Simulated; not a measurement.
# TiInS3: a trial structure relaxed

Where does this trial cell of TiInS3 go when cell and atoms are let free?

Computed with an electronic-structure code (DFT PBE, scalar-relativistic, plane waves, PAW, unless a step's input says otherwise).

## (1) The starting structure

The structure is cubic, space group Pm-3m (No. 221). The conventional cell has a = 4.518 Å, b = 4.518 Å, c = 4.518 Å, α = 90.00°, β = 90.00°, γ = 90.00°. Ti (site symmetry m-3m) is surrounded by 6 S at 2.26 Å. Around In (site symmetry m-3m) lie 12 S at 3.19 Å. S (site symmetry 4/mmm) has 2 Ti at 2.26 Å and 4 In at 3.19 Å as nearest neighbours.

Coordinates:

```cif
data_structure
_symmetry_space_group_name_H-M 'P 1'
_symmetry_Int_Tables_number 1
_cell_length_a 4.5182
_cell_length_b 4.5182
_cell_length_c 4.5182
_cell_angle_alpha 90.000
_cell_angle_beta 90.000
_cell_angle_gamma 90.000
_cell_volume 92.24
loop_
_atom_site_label
_atom_site_type_symbol
_atom_site_fract_x
_atom_site_fract_y
_atom_site_fract_z
_atom_site_occupancy
Ti1 Ti 0.50000 0.50000 0.50000 1
In1 In 0.00000 0.00000 0.00000 1
S1 S 0.50000 0.00000 0.50000 1
S2 S 0.50000 0.50000 0.00000 1
S3 S 0.00000 0.50000 0.50000 1
```

Recipe of the guess: species swapped into a database cell of SrTiO3 (Pm-3m, No. 221), with In on the Sr sites and S on the O sites. Lengths come from tabulated atomic sizes and are only a guess.

## (2) Probe: one point on a coarse mesh

The input, input.yaml:

```yaml
crystal:
  lattice:
    - [4.51821243, 0.0, 0.0]
    - [0.0, 4.51821243, 0.0]
    - [0.0, 0.0, 4.51821243]
  atoms:
    - { symbol: Ti, position: [0.5, 0.5, 0.5], spin: 1.0 }
    - { symbol: In, position: [0.0, 0.0, 0.0] }
    - { symbol: S, position: [0.5, 0.0, 0.5] }
    - { symbol: S, position: [0.5, 0.5, 0.0] }
    - { symbol: S, position: [0.0, 0.5, 0.5] }
basis:
  ecutwfc: 420
kpoints:
  mp_grid: { grid: [4, 4, 4] }
hamiltonian:
  xc: pbe
scf:
  occupations: { method: gaussian, width: 0.1 }
  lower_state_search: "off"
output:
  forces: true
  stress: true
  eigenvalues: true
  populations: true
magnetization:
  spin_polarized: true
```

Started as:

```bash
$ dft run input.yaml --threads 1 --pin off --max-ram 2560MiB --backend cpu --events-out ev --progress --plain --runs-dir out
```

What it wrote, shortened:

```text
Warning: RAYON_NUM_THREADS=1 ignored (pool sized by the plan → 1); use --threads N
[...]
Pseudopotentials: kind: paw
Pseudopotential: Ti, paw, valence charge 12, recommended cutoff 420 eV (normal), Ti.paw
Pseudopotential: In, paw, valence charge 13, recommended cutoff 420 eV (normal), In.paw
Pseudopotential: S, paw, valence charge 6, recommended cutoff 420 eV (normal), S.paw
Functional definition: PBE
[...]
Crystal: 5 atoms, lattice volume = 92.236 Å³
Basis set: ecut = 420 eV, 1839 PW (Γ), exchange–correlation on 64×64×64 points (8 copies of the dense FFT grid, shifted against one another)
Bands: 27, of which v1, the nominal top of the filled ones, is band 22 counted from 1 (21 counted from 0)
Symmetry: 48 space group operations
Space group: Pm-3m (ITA 221), of the structure as read, at distance tolerance 4.5e-5 Å
Magnetic group: BNS 221.92 (UNI 1594), of the structure as read, at distance tolerance 4.5e-5 Å
k-points: 10 of 64
[...]
Starting moments: Σ|m| = 1 μB on 1 of 5 sites
[...]
SCF iter   1: F=—  HF=-10807.150944 eV  |F-HF|=—  |Δ(HF+E_count)|=         —  Δρ=3.36e-2 (↑2.67e-2 ↓3.36e-2)  dr2=4.19e0  dr2_m=4.40e-1  M=0.101 μB ∫|m|=0.401 μB  β_m=0.30  ethr=3.10e-3  ⟨swp⟩=5.5  Hψ=2491  notcnv=0
[...]
spin=Collinear: Kerker preconditioning applied to the charge; magnetization (m = ρ↑ − ρ↓) channel mixes plain (no charge-response kernel on spin).
[...]
spin=Collinear: Resta preconditioning applied to the charge; magnetization (m = ρ↑ − ρ↓) channel mixes plain (no charge-response kernel on spin).
[...]
WARN: the starting moments were not kept: the SCF closed with an absolute magnetisation of 2.8e-6 μB, where they sum to 1 μB in size (1 site). That is at most 0.1 of that sum. Measured as dr2_m measures the in/out step, that magnetisation stands 7.8e-13 eV from none, at or under the [...]
SCF converged after 16 iterations
Magnetization: -0.0000 μB (21.5000 up, 21.5000 down)
Absolute magnetization: 0.0000 μB (∫|ρ↑−ρ↓|, with the PAW one-centre terms)
Spin contamination: 0.0000 ħ² per cell (⟨S²⟩ above its minimum at these occupations)
Per-site moments (μB) at R_I (Å): [(-7.351115470463113e-7, 0.9318813136875), (-6.509322721506459e-7, 1.317879192338919), (-8.318043994456612e-9, 0.9318813136875), (-8.318043714240607e-9, 0.9318813136875), (-8.318043795215483e-9, 0.9318813136875)]
Free energy (F): -10806.095898 eV
[...]
E sigma→0 (E₀):  -10806.089116 eV
Entropy (-TS):   -0.013564 eV (-2.713 meV/atom)
Fermi energy:    9.194133 eV
[...]
--- Forces (eV/Å), atoms counted from 1 ---
  atom   1  Ti     0.00000000    -0.00000000    -0.00000000
  atom   2  In    -0.00000000     0.00000000     0.00000000
  atom   3  S      0.00000000     0.00000000    -0.00000000
  atom   4  S      0.00000000    -0.00000000    -0.00000000
  atom   5  S      0.00000000     0.00000000    -0.00000000
[...]
--- Stress (GPa, compression-positive) ---
       16.137993       0.000000       0.000000
       -0.000000      16.137993       0.000000
        0.000000       0.000000      16.137993
  P = ⅓ Tr σ = 16.1380 GPa (161.380 kbar)
--- Band table (eV; the first three rows and the last of 20) ---
[... band rows left out ...]
[...]
--- Löwdin populations: 5 sites ---
  site symbol       q [e]    m [muB]
     0     Ti     11.3911    -0.0000
     1     In     12.7292    -0.0000
     2      S      6.2282     0.0000
     3      S      6.2282     0.0000
     4      S      6.2282     0.0000
  spilling = 0.004533 (of n_electrons = 43.000000)
```

Run time: 14 s. Hardware: 1 thread of Intel Xeon at 2.50GHz (Skylake/Cascade Lake), shared host; peak memory 0.4 GiB.

Site by site:

```
atom  Löwdin electrons
 Ti1             11.39
 In2             12.73
  S3              6.23
  S4              6.23
  S5              6.23
```

The Löwdin counts miss 0.20 of the 43 electrons, which the atomic orbitals do not span, so they are no charges.

Read-out: pressure 16.1 GPa, largest force 0.00 eV/Å, gap on this mesh none (metal). A cheap, loose relaxation comes first.

## (3) A loose first relaxation

Changes to input.yaml since step 2:

```diff
@@ -27 +27,6 @@
   spin_polarized: true
+relax:
+  adjacent_minimum: "off"
+  f_tol: 0.04
+  max_steps: 70
+  cell: { stress_tol: 0.4 }
```

Started as:

```bash
$ dft run input.yaml --threads 1 --pin off --max-ram 2560MiB --backend cpu --events-out ev --progress --plain --runs-dir out
```

What it wrote:

```text
Warning: RAYON_NUM_THREADS=1 ignored (pool sized by the plan → 1); use --threads N
Engine: dft, x86_64-unknown-linux-gnu
Pseudopotentials: kind: paw
Pseudopotential: Ti, paw, valence charge 12, recommended cutoff 420 eV (normal), Ti.paw
Pseudopotential: In, paw, valence charge 13, recommended cutoff 420 eV (normal), In.paw
Pseudopotential: S, paw, valence charge 6, recommended cutoff 420 eV (normal), S.paw
Functional definition: PBE
  parameter kappa = 0.804
  parameter beta = 0.06672455060314922
  exchange = pbe_x(kappa = kappa, mu = beta*pi^2/3)
  correlation = pbe_c(beta = beta)
Crystal: 5 atoms, lattice volume = 92.236 Å³
Basis set: ecut = 420 eV, 1839 PW (Γ), exchange–correlation on 64×64×64 points (8 copies of the dense FFT grid, shifted against one another)
Bands: 27, of which v1, the nominal top of the filled ones, is band 22 counted from 1 (21 counted from 0)
Symmetry: 48 space group operations
Space group: Pm-3m (ITA 221), of the structure as read, at distance tolerance 4.5e-5 Å
Magnetic group: BNS 221.92 (UNI 1594), of the structure as read, at distance tolerance 4.5e-5 Å
k-points: 10 of 64
Non-local potential: Ti, projectors of the file, l = 0: 3, l = 1: 2, l = 2: 3, l = 3: 1
Non-local potential: In, projectors of the file, l = 0: 2, l = 1: 2, l = 2: 2, l = 3: 2
Non-local potential: S, projectors of the file, l = 0: 2, l = 1: 2, l = 2: 2
PAW form: soft (Blöchl's): semilocal exchange-correlation on the pseudo side does not see the compensation charge
PAW one-centre angular grid: Ti, 590 points (default); XC on 64 Gauss nodes
PAW one-centre angular grid: In, 590 points (default); XC on 64 Gauss nodes
PAW one-centre angular grid: S, 110 points (default); XC on 64 Gauss nodes
Initial density: superposition of atomic densities (chi_scale 0.1, normalization cell, long waves kept (reshape's long-wave potential 0.00 eV rms))
Starting moments: Σ|m| = 1 μB on 1 of 5 sites
Initial wavefunctions: pseudopotential atomic-orbital guess
Functional: x = pbe(κ = 0.804, μ = 0.2195149727645171), c = pbe(β = 0.06672455060314922)
SCF iter   1: F=—  HF=-10807.150944 eV  |F-HF|=—  |Δ(HF+E_count)|=         —  Δρ=3.36e-2 (↑2.67e-2 ↓3.36e-2)  dr2=4.19e0  dr2_m=4.40e-1  M=0.101 μB ∫|m|=0.401 μB  β_m=0.30  ethr=3.10e-3  ⟨swp⟩=5.5  Hψ=2491  notcnv=0
preconditioner: auto → Kerker (q_TF=auto, 2.402 Å⁻¹)  [metal: Δε(μ)=0.039 eV  Ē_g=9.478 eV  σ=0.100 eV  W_gap=0.22  n_scr=18 (ndim 8)  ℏωp=22.9 eV  f_vac=0.000  D(μ)=2.24/eV (n_scr^D=18)]
spin=Collinear: Kerker preconditioning applied to the charge; magnetization (m = ρ↑ − ρ↓) channel mixes plain (no charge-response kernel on spin).
SCF iter   2: F=—  HF=-10806.714539 eV  |F-HF|=—  |Δ(HF+E_count)|=   4.36e-1  Δρ=2.24e-2 (↑2.24e-2 ↓2.10e-2)  dr2=2.08e0  dr2_m=2.00e-1  M=0.189 μB ∫|m|=0.398 μB  β_m=0.30  ethr=3.10e-3  ⟨swp⟩=2.0  Hψ=774  notcnv=0  defer=12
preconditioner: auto → Resta (q_TF=auto, 2.402 Å⁻¹)  ε∞=6.6  [insulator: Δε(μ)=0.145 eV  Ē_g=9.700 eV  σ=0.100 eV  W_gap=0.67  n_scr=18 (ndim 8)  ℏωp=22.9 eV  f_vac=0.000  D(μ)=1.51/eV (n_scr^D=6)  ε∞_Penn≈6.6]
spin=Collinear: Resta preconditioning applied to the charge; magnetization (m = ρ↑ − ρ↓) channel mixes plain (no charge-response kernel on spin).
SCF iter   3: F=—  HF=-10806.143096 eV  |F-HF|=—  |Δ(HF+E_count)|=   5.71e-1  Δρ=1.42e-2 (↑1.00e-2 ↓1.42e-2)  dr2=4.21e-1  dr2_m=9.83e-2  M=0.223 μB ∫|m|=0.387 μB  β_m=0.30  ethr=3.10e-3  ⟨swp⟩=2.1  Hψ=857  notcnv=0  defer=12
SCF iter   4: F=—  HF=-10806.067263 eV  |F-HF|=—  |Δ(HF+E_count)|=   7.58e-2  Δρ=1.16e-2 (↑1.16e-2 ↓9.93e-3)  dr2=2.38e-2  dr2_m=9.04e-2  M=0.113 μB ∫|m|=0.254 μB  β_m=0.30  ethr=9.78e-4  ⟨swp⟩=2.2  Hψ=808  notcnv=0  defer=18
SCF iter   5: F=—  HF=-10806.071623 eV  |F-HF|=—  |Δ(HF+E_count)|=   4.36e-3  Δρ=8.76e-3 (↑8.76e-3 ↓8.03e-3)  dr2=7.03e-3  dr2_m=5.72e-2  M=0.076 μB ∫|m|=0.203 μB  β_m=0.30  ethr=5.53e-5  ⟨swp⟩=2.0  Hψ=985  notcnv=0  defer=18
SCF iter   6: F=—  HF=-10806.081027 eV  |F-HF|=—  |Δ(HF+E_count)|=   9.40e-3  Δρ=6.35e-3 (↑6.35e-3 ↓6.35e-3)  dr2=1.59e-3  dr2_m=3.36e-2  M=0.062 μB ∫|m|=0.172 μB  β_m=0.30  ethr=1.63e-5  ⟨swp⟩=2.6  Hψ=889  notcnv=0  defer=18
SCF iter   7: F=—  HF=-10806.086146 eV  |F-HF|=—  |Δ(HF+E_count)|=   5.12e-3  Δρ=4.96e-3 (↑4.90e-3 ↓4.96e-3)  dr2=9.64e-5  dr2_m=2.06e-2  M=0.046 μB ∫|m|=0.142 μB  β_m=0.30  ethr=3.71e-6  ⟨swp⟩=2.0  Hψ=843  notcnv=0  defer=18
SCF iter   8: F=—  HF=-10806.089580 eV  |F-HF|=—  |Δ(HF+E_count)|=   3.43e-3  Δρ=3.95e-3 (↑3.95e-3 ↓3.81e-3)  dr2=1.17e-4  dr2_m=1.27e-2  M=0.034 μB ∫|m|=0.117 μB  β_m=0.30  ethr=2.24e-7  ⟨swp⟩=2.2  Hψ=958  notcnv=0  defer=19
Mixer restart at iter 8: flushing history
spin-set hold released at iteration 8 (site moments contracting): the magnetisation degrees of freedom join the quasi-Newton model from the next iteration; the mixer history was flushed
SCF iter   9: F=—  HF=-10806.091728 eV  |F-HF|=—  |Δ(HF+E_count)|=   2.15e-3  Δρ=3.08e-3 (↑3.08e-3 ↓3.00e-3)  dr2=7.31e-5  dr2_m=7.78e-3  M=0.026 μB ∫|m|=0.097 μB  β_m=0.61  ethr=2.24e-7  ⟨swp⟩=2.1  Hψ=847  notcnv=0  defer=19
SCF iter  10: F=—  HF=-10806.095489 eV  |F-HF|=—  |Δ(HF+E_count)|=   3.76e-3  Δρ=3.32e-4 (↑3.32e-4 ↓3.09e-4)  dr2=2.77e-6  dr2_m=8.62e-5  M=0.001 μB ∫|m|=0.022 μB  β_m=0.82  ethr=1.70e-7  ⟨swp⟩=3.0  Hψ=1088  notcnv=0  defer=19
SCF iter  11: F=—  HF=-10806.095883 eV  |F-HF|=—  |Δ(HF+E_count)|=   3.94e-4  Δρ=1.12e-4 (↑7.53e-5 ↓1.12e-4)  dr2=4.75e-6  dr2_m=6.99e-6  M=-0.001 μB ∫|m|=0.008 μB  β_m=0.91  ethr=6.45e-9  ⟨swp⟩=3.0  Hψ=1129  notcnv=0  defer=20
SCF iter  12: F=—  HF=-10806.095904 eV  |F-HF|=—  |Δ(HF+E_count)|=   2.06e-5  Δρ=1.07e-4 (↑1.07e-4 ↓7.42e-5)  dr2=4.59e-5  dr2_m=4.39e-7  M=-0.000 μB ∫|m|=0.002 μB  β_m=0.91  ethr=6.45e-9  ⟨swp⟩=2.8  Hψ=1001  notcnv=0  defer=20
iter 13 did not close the SCF: its close was put off for a magnetic moment that had not settled (scf_convergence_deferred on its scf_iter line)
SCF iter  13: F=-10806.095898 eV  HF=-10806.095898 eV  |F-HF|=9.54e-9  |Δ(HF+E_count)|=   5.73e-6  Δρ=8.69e-6 (↑8.40e-6 ↓8.69e-6)  dr2=6.14e-8  dr2_m=4.92e-8  M=-0.000 μB ∫|m|=0.001 μB  β_m=0.94  ethr=2.33e-10  ⟨swp⟩=8.0  Hψ=2911  notcnv=0
iter 14 did not close the SCF: its close was put off for a magnetic moment that had not settled (scf_convergence_deferred on its scf_iter line)
SCF iter  14: F=-10806.095898 eV  HF=-10806.095898 eV  |F-HF|=1.33e-9  |Δ(HF+E_count)|=   6.14e-8  Δρ=2.99e-6 (↑2.09e-6 ↓2.99e-6)  dr2=4.72e-9  dr2_m=4.40e-9  M=-0.000 μB ∫|m|=0.000 μB  β_m=0.95  ethr=1.43e-10  ⟨swp⟩=2.0  Hψ=1911  notcnv=0
iter 15 did not close the SCF: its close was put off for a magnetic moment that had not settled (scf_convergence_deferred on its scf_iter line)
SCF iter  15: F=-10806.095898 eV  HF=-10806.095898 eV  |F-HF|=4.33e-10  |Δ(HF+E_count)|=   4.69e-9  Δρ=6.88e-7 (↑6.88e-7 ↓4.23e-7)  dr2=6.69e-10  dr2_m=1.84e-10  M=-0.000 μB ∫|m|=0.000 μB  β_m=0.97  ethr=1.10e-11  ⟨swp⟩=1.0  Hψ=1486  notcnv=0
SCF iter  16: F=-10806.095898 eV  HF=-10806.095898 eV  |F-HF|=3.64e-12  |Δ(HF+E_count)|=  2.40e-10  Δρ=6.80e-8 (↑4.76e-8 ↓6.80e-8)  dr2=3.63e-12  dr2_m=2.26e-12  M=-0.000 μB ∫|m|=0.000 μB  ethr=1.56e-12  ⟨swp⟩=1.0  Hψ=1503  notcnv=0
WARN: the starting moments were not kept: the SCF closed with an absolute magnetisation of 2.8e-6 μB, where they sum to 1 μB in size (1 site). That is at most 0.1 of that sum. Measured as dr2_m measures the in/out step, that magnetisation stands 7.8e-13 eV from none, at or under the dr2_threshold of 1.0e-7 eV: it is no larger than a step whose dr2_m would equal this threshold. The system may hold no moment; this SCF shows only that its start led to no more than that. To try another start: raise the starting moments (crystal.atoms[].spin, magnetization.per_species, magnetization.initial_magnetization, or on a non-collinear deck that types none of these the spinor_matrix: blocks that start its atoms; where the total moment is fixed, keep their sum and leave initial_magnetization as it is; typed ones take the place of any that the run laid by itself, positive ones on a crystal's lanthanoids without a Hubbard term where scf.initial_density.shell_occupations: [] is typed) or, if the notice of its spin-set hold's release reads "site moments contracting" or "site moments show no strong build", lengthen the hold (scf.mixing.spin_hold: { on: { confirm: 4 } }). Each may lead to a state that holds a moment. A second SCF, from the converged charge density, with the starting moments and any scf.initial_density.shell_occupations laid on it anew, would have followed, and was not run: the deck does not ask for one (magnetization.retry_lost_moments is false, the default). To let it run, set magnetization.retry_lost_moments: true and run the deck again, where that key's refused combinations let it; where memory then withholds it, that run's warning says so.
SCF 1 converged in 16 iterations: F = -10806.095898 eV  dr2 = 3.63e-12
relax step   1: F+E_penalty+E_count = -10806.09589801 eV  Δ(F+E_penalty+E_count) = +0.000e0 eV  max|allowed force component| = 6.416e-29 eV/Å  Δτ_max = 0.0000 Å  P = +16.138 GPa  Ω = 92.236 Å³  (16 SCF iters, dr2 threshold 1.00e-7 eV, accepted)
[... 24 lines left out ...]
relax step   2: F+E_penalty+E_count = -10806.79165876 eV  Δ(F+E_penalty+E_count) = -6.958e-1 eV  max|allowed force component| = 9.282e-30 eV/Å  Δτ_max = 0.0000 Å  P = +2.397 GPa  Ω = 105.361 Å³  energy of the carried Pulay correction = -1.625e-3 eV  (11 SCF iters, dr2 threshold 5.00e-7 eV, accepted)
[... 20 lines left out ...]
relax step   3: F+E_penalty+E_count = -10806.81557779 eV  Δ(F+E_penalty+E_count) = -2.392e-2 eV  max|allowed force component| = 9.698e-29 eV/Å  Δτ_max = 0.0000 Å  P = +0.541 GPa  Ω = 108.040 Å³  energy of the carried Pulay correction = -1.931e-3 eV  (10 SCF iters, dr2 threshold 5.00e-7 eV, accepted)
[... 17 lines left out ...]
relax step   4: F+E_penalty+E_count = -10806.81691157 eV  Δ(F+E_penalty+E_count) = -1.334e-3 eV  max|allowed force component| = 1.785e-29 eV/Å  Δτ_max = 0.0000 Å  P = +0.028 GPa  Ω = 108.847 Å³  energy of the carried Pulay correction = -2.021e-3 eV  (8 SCF iters, dr2 threshold 5.00e-7 eV, accepted)
[... 12 lines left out ...]
relax step   5: F+E_penalty+E_count = -10806.81968274 eV  Δ(F+E_penalty+E_count) = -2.771e-3 eV  max|allowed force component| = 1.156e-29 eV/Å  Δτ_max = 0.0000 Å  P = +0.067 GPa  Ω = 108.847 Å³  stress off target by 6.73e-2 GPa  SCF on the basis re-selected at this cell (its energy is not comparable with the rows above)  (6 SCF iters)
basis re-selected at this cell: Δ(F+E_penalty+E_count) = -2.771e-3 eV, ΔP = +0.039 GPa vs the last step (what re-selecting the basis moved, of the pressure what is left beyond the Pulay correction that the steps carried, after the strain that the cell walked since its last selection, with what the two solves' SCF thresholds leave and, on support functions, any second-order correction that the steps lacked; it is no measure of the basis error at this ecutwfc). This SCF's stress stands 6.73e-2 GPa from its target on what of the cell is left free (relax.cell.stress_tol is 4.00e-1 GPa) and its largest allowed force component is 1.16e-29 eV/Å (relax.f_tol is 4.00e-2 eV/Å): within both
SCF converged after 6 iterations
Magnetization: 0.0000 μB (21.5000 up, 21.5000 down)
Absolute magnetization: 0.0000 μB (∫|ρ↑−ρ↓|, with the PAW one-centre terms)
Spin contamination: 0.0000 ħ² per cell (⟨S²⟩ above its minimum at these occupations)
Per-site moments (μB) at R_I (Å): [(-3.570270719566202e-6, 0.9847644348956477), (3.420682750356031e-7, 1.392667219572102), (5.483239625664528e-6, 0.9847644348956477), (5.483239625604227e-6, 0.9847644348956477), (5.483239625752902e-6, 0.9847644348956477)]
Free energy (F): -10806.819683 eV
Harris-Foulkes:  -10806.819683 eV  (|F-HF|=3.64e-12)
Internal energy: -10806.802589 eV  (E = F + TS)
E sigma→0 (E₀):  -10806.811136 eV
Entropy (-TS):   -0.017094 eV (-3.419 meV/atom)
Fermi energy:    6.848287 eV
--- Per-component energies (eV) ---
  E_band       = -270.439894
  E_kinetic    = 829.459201
  E_local      = -2705.956832  (includes V_loc(G=0)·N_el)
  E_nonlocal   = 457.636961
  E_hartree    = 1055.425957
  E_xc         = -603.947307
  E_vxc        = -482.800989  (∫ρ·V_xc dr)
  E_paw        = -6997.570731  (= ΣΔE_a)
  E_vpaw       = -479.629717  (= ΣTr[D̂ρ^β])
  E_aug_tail   = 0.000163  (compensation charges beyond the density's cutoff)
  E_ewald      = -2841.850001
  E_smearing   = -0.017094  (= −TS)
  E_closure    = -0.000000  (closes the sum)
  Σ components = -10806.819683   (vs F -10806.819683, Δ=0.00e0)
--- Forces (eV/Å), atoms counted from 1 ---
  atom   1  Ti     0.00000000     0.00000000     0.00000000
  atom   2  In    -0.00000000    -0.00000000    -0.00000000
  atom   3  S      0.00000000    -0.00000000     0.00000000
  atom   4  S     -0.00000000    -0.00000000     0.00000000
  atom   5  S     -0.00000000     0.00000000    -0.00000000
  max |Σ_I F_I| component: 1.58e-29 eV/Å
--- Stress (GPa, compression-positive) ---
        0.067343       0.000000       0.000000
        0.000000       0.067343       0.000000
        0.000000       0.000000       0.067343
  P = ⅓ Tr σ = 0.0673 GPa (0.673 kbar)
--- Band table (eV; the first three rows and the last of 20) ---
  k-point 0 ↑: bands = ["-50.4290", "-26.6744", "-26.6744", "-26.6744", "-6.6308", "-6.6308", "-6.6041", "-6.6041", "-6.6041", "-6.1153", "-4.4267", "-4.4267", "3.2017", "3.2017", "3.2017", "4.2105", "6.0788", "6.0788", "6.0788", "6.6536", "6.6536", "6.6536", "7.2409", "7.2409", "7.2409", "8.5580", "8.5580"]
[... 3 lines left out ...]
--- Relaxed structure (4 steps of the walk, 4 accepted, 1 SCFs on fresh bases) ---
  F+E_penalty+E_count = -10806.81968274 eV   max|allowed force component| = 1.156e-29 eV/Å   (the final SCF, on the basis selected at the relaxed cell)
  cell:  # Å, volume = 108.8467 Å³
    - [4.774615441918292, -1.7955284377360166e-33, 1.4123486258839729e-33]
    - [-1.7955284377360166e-33, 4.774615441918292, -1.2839532962581572e-34]
    - [1.4123486258839729e-33, -1.2839532962581572e-34, 4.774615441918292]
  atoms:
    - { symbol: Ti, position: [0.5, 0.5, 0.5] }
    - { symbol: In, position: [2.1597136484307236e-34, 6.749105151166899e-36, -1.9181667272214687e-35] }
    - { symbol: S, position: [0.5, -1.243256212060295e-36, 0.5] }
    - { symbol: S, position: [0.5, 0.5, -1.4208642423869558e-36] }
    - { symbol: S, position: [-3.9784198786959654e-35, 0.5, 0.5] }
--- Löwdin populations: 5 sites ---
  site symbol       q [e]    m [muB]
     0     Ti     11.2317    -0.0000
     1     In     12.7339    -0.0000
     2      S      6.2923     0.0000
     3      S      6.2923     0.0000
     4      S      6.2923     0.0000
  spilling = 0.003664 (of n_electrons = 43.000000)
```

Run time: 51 s. Hardware: 1 thread of Intel Xeon at 2.50GHz (Skylake/Cascade Lake), shared host; peak memory 0.43 GiB.

The steps of the relaxation:

```
step  E - E(step 1) (eV/cell)  largest force component (eV/Å)  pressure (GPa)  volume (Å³)
   1                   0.0000                          0.0000           16.14        92.24
   2                  -0.6958                          0.0000            2.40       105.36
   3                  -0.7197                          0.0000            0.54       108.04
   4                  -0.7210                          0.0000            0.03       108.85
   5                  -0.7238                          0.0000            0.07       108.85
```

Step 1 is the start. Step 5 repeats the geometry before it on a plane-wave basis chosen anew for that cell, so its energy need not be comparable with the rows above.

|  | before | after | change |
| --- | --- | --- | --- |
| a (Å) | 4.518 | 4.775 | +5.7 % |
| b (Å) | 4.518 | 4.775 | +5.7 % |
| c (Å) | 4.518 | 4.775 | +5.7 % |
| volume (Å³/atom) | 18.45 | 21.77 | +18.0 % |
| shortest distance (Å) | 2.259 | 2.387 | +5.7 % |
| space group (0.01 Å) | Pm-3m | Pm-3m | same |

The run keeps the 48 symmetry operations of the start, so it could not have lowered the symmetry.

Site by site:

```csv
atom,Löwdin electrons
Ti1,11.23
In2,12.73
S3,6.29
S4,6.29
S5,6.29
```

The Löwdin counts miss 0.16 of the 43 electrons, which the atomic orbitals do not span, so they are no charges.

(Part 1 of 2 ends here.)
